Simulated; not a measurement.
**Li interstitial in TiO2**

A defect calculation: Li interstitial in TiO2, supercell of 30 sites, in the charges +1, 0.

Computed with an electronic-structure code (DFT PBE+U, scalar-relativistic, plane waves, PAW, unless a step's input says otherwise).

3 further runs of the same task are left out: 1 that didn't finish, 2 set aside as unsound or not needed.

## 1. The starting structure

The structure is tetragonal, space group I4_1/amd (No. 141). The conventional cell has a = 3.818 Å, b = 3.818 Å, c = 9.775 Å, α = 90.00°, β = 90.00°, γ = 90.00°. Ti (site symmetry -4m2) has 6 O at 1.96 to 2.01 Å in its first shell of neighbours. O (site symmetry 2mm) has 3 Ti at 1.96 to 2.01 Å in its first shell of neighbours.

As a file:

```cif
data_structure
_symmetry_space_group_name_H-M 'P 1'
_symmetry_Int_Tables_number 1
_cell_length_a 5.5836
_cell_length_b 5.5836
_cell_length_c 5.5836
_cell_angle_alpha 140.015
_cell_angle_beta 140.015
_cell_angle_gamma 57.830
_cell_volume 71.25
loop_
_atom_site_label
_atom_site_type_symbol
_atom_site_fract_x
_atom_site_fract_y
_atom_site_fract_z
_atom_site_occupancy
Ti1 Ti 0.00000 0.00000 0.00000 1
Ti2 Ti 0.75000 0.25000 0.50000 1
O1 O 0.95530 0.45530 0.50000 1
O2 O 0.20530 0.20530 0.00000 1
O3 O 0.54470 0.04470 0.50000 1
O4 O 0.79470 0.79470 0.00000 1
```

It goes back to an entry of the Materials Project.

It is the result of an earlier relaxation at this level (volume 11.87 Å³/atom; gap on the mesh: 2.65 eV).

The host's static dielectric tensor, from an earlier linear-response run, has a mean of 36.16.

The perfect supercell (rows -1 1 -1; -1 -2 -2; 0 1 2 in vectors of this cell) was computed beforehand with the same settings: E(σ→0) = -36354.2601 eV for 30 atoms, gap 2.79 eV on its own mesh.

## 2. Making the defect

The extra atom is put at (0.100, 0.650, 0.950) of the supercell, the middle of a void of radius 1.96 Å. A small random displacement (spread 0.06 Å) lets the symmetry of the site break. Its neighbours are 4 O at 1.96 Å.

## 3. Relaxing the defect, charge 0

The input, input.yaml:

```yaml
crystal:
  lattice:
    - [1.9090003605, -5.7270010816, 4.8875563651]
    - [-5.7270010816, -1.9090003605, -4.8875563651]
    - [5.7270010816, 1.9090003605, -4.8875563651]
  atoms:
    - { symbol: Ti, position: [0.0, 0.0, 0.0] }
    - { symbol: Ti, position: [0.4, 0.6, 0.8] }
    - { symbol: Ti, position: [0.2, 0.8, 0.4] }
    - { symbol: Ti, position: [0.6, 0.4, 0.2] }
    - { symbol: Ti, position: [0.8, 0.2, 0.6] }
    - { symbol: Ti, position: [0.9, 0.35, 0.05] }
    - { symbol: Ti, position: [0.3, 0.95, 0.85] }
    - { symbol: Ti, position: [0.1, 0.15, 0.45] }
    - { symbol: Ti, position: [0.5, 0.75, 0.25] }
    - { symbol: Ti, position: [0.7, 0.55, 0.65] }
    - { symbol: O, position: [0.9, 0.1447018244, 0.8447018244] }
    - { symbol: O, position: [0.3, 0.7447018244, 0.6447018244] }
    - { symbol: O, position: [0.1, 0.9447018244, 0.2447018244] }
    - { symbol: O, position: [0.5, 0.5447018244, 0.0447018244] }
    - { symbol: O, position: [0.7, 0.3447018244, 0.4447018244] }
    - { symbol: O, position: [0.2031858434, 0.5872923463, 0.2063063484], spin: 0.2 }
    - { symbol: O, position: [0.6, 0.1947018244, 0.9947018244] }
    - { symbol: O, position: [0.4, 0.3947018244, 0.5947018244] }
    - { symbol: O, position: [0.8, 0.9947018244, 0.3947018244] }
    - { symbol: O, position: [0.98339914, 0.7821573023, 0.7844048479], spin: 0.2 }
    - { symbol: O, position: [0.9, 0.5552981756, 0.2552981756] }
    - { symbol: O, position: [0.3, 0.1552981756, 0.0552981756] }
    - { symbol: O, position: [0.1, 0.3552981756, 0.6552981756] }
    - { symbol: O, position: [0.5, 0.9552981756, 0.4552981756] }
    - { symbol: O, position: [0.7, 0.7552981756, 0.8552981756] }
    - { symbol: O, position: [0.2, 0.0052981756, 0.6052981756] }
    - { symbol: O, position: [0.6, 0.6052981756, 0.4052981756] }
    - { symbol: O, position: [0.3998997813, 0.8229538899, 0.006860203], spin: 0.2 }
    - { symbol: O, position: [0.7987147726, 0.407528829, 0.8069100443], spin: 0.2 }
    - { symbol: O, position: [1.0, 0.2052981756, 0.2052981756] }
    - { symbol: Li, position: [0.0864607147, 0.6390853865, 0.9423424471], spin: 0.2 }
  host:
    lattice:
      - [-1.9090003605, 1.9090003605, 4.8875563651]
      - [1.9090003605, -1.9090003605, 4.8875563651]
      - [1.9090003605, 1.9090003605, -4.8875563651]
    atoms:
      - { symbol: Ti, position: [0.0, 0.0, 0.0] }
      - { symbol: Ti, position: [0.75, 0.25, 0.5] }
      - { symbol: O, position: [0.9552981756, 0.4552981756, 0.5] }
      - { symbol: O, position: [0.2052981756, 0.2052981756, 0.0] }
      - { symbol: O, position: [0.5447018244, 0.0447018244, 0.5] }
      - { symbol: O, position: [0.7947018244, 0.7947018244, 0.0] }
basis:
  ecutwfc: 420
  xc_grid: 2
kpoints:
  mp_grid: { grid: [2, 2, 2], shift: [0.5, 0.5, 0.5] }
hamiltonian:
  xc: pbe
  hubbard: { sites: [{ species: Ti, l: d, u_eff: 4.0 }] }
scf:
  occupations: { method: gaussian, width: 0.01 }
output:
  forces: true
  stress: false
  eigenvalues: true
  populations: true
  charged_corrections:
    defect_position: [0.1, 0.65, 0.95]
    epsilon: [[42.7313, 0.0, 0.0], [0.0, 42.7313, 0.0], [0.0, 0.0, 23.026]]
magnetization:
  spin_polarized: true
relax:
  adjacent_minimum: "off"
  f_tol: 0.025
  max_steps: 45
```

Launch:

```sh
> dft run input.yaml --threads 4 --pin off --max-ram 10240MiB --backend cpu --events-out ev --progress --plain --runs-dir out
```

The session goes on with these runs: charge state +1.

Q: Predict the outcome of this session. Wanted: moment, neutral; nearest atoms after relaxation, one image of each, neutral.

As calculated:

| quantity | value |
| --- | --- |
| moment, neutral | 1.00 μB |
| nearest atoms after relaxation, one image of each, neutral | 1 O at 1.88 Å, 3 O at 1.89 Å |
| level (+1/0) above the valence top | 2.60 eV |

The neutral defect changes the cell's moment by 1.00 μB. Spin was allowed in some charges only (not in +1): their moments are zero by construction, and levels between the two kinds of run can be off. Among the charges computed the stable one is +1 at the valence top, changing to 0 at 2.60 eV, in a gap of 2.62 eV. With 30 host sites the defect feels its images, so energies are good to tenths of an eV at best. Other minima may exist. Other magnetic orders or occupations could lie lower; they were not searched in full.

Timing: 5 of the runs behind this took 5.2 s to 7.4 min of wall time each (median 64 s), on 4 threads of Arm Neoverse V1 or Arm Neoverse V2. For example: PBE+U single point (30 atoms), 7.2 s; PBE+U relaxation (2 runs, 31 atoms), 64 s to 7.4 min each; PBE+U phonon run, 5.2 min. The times give a sense of scale, and aren't a controlled comparison. The machines were shared with other jobs. The program was a development build.
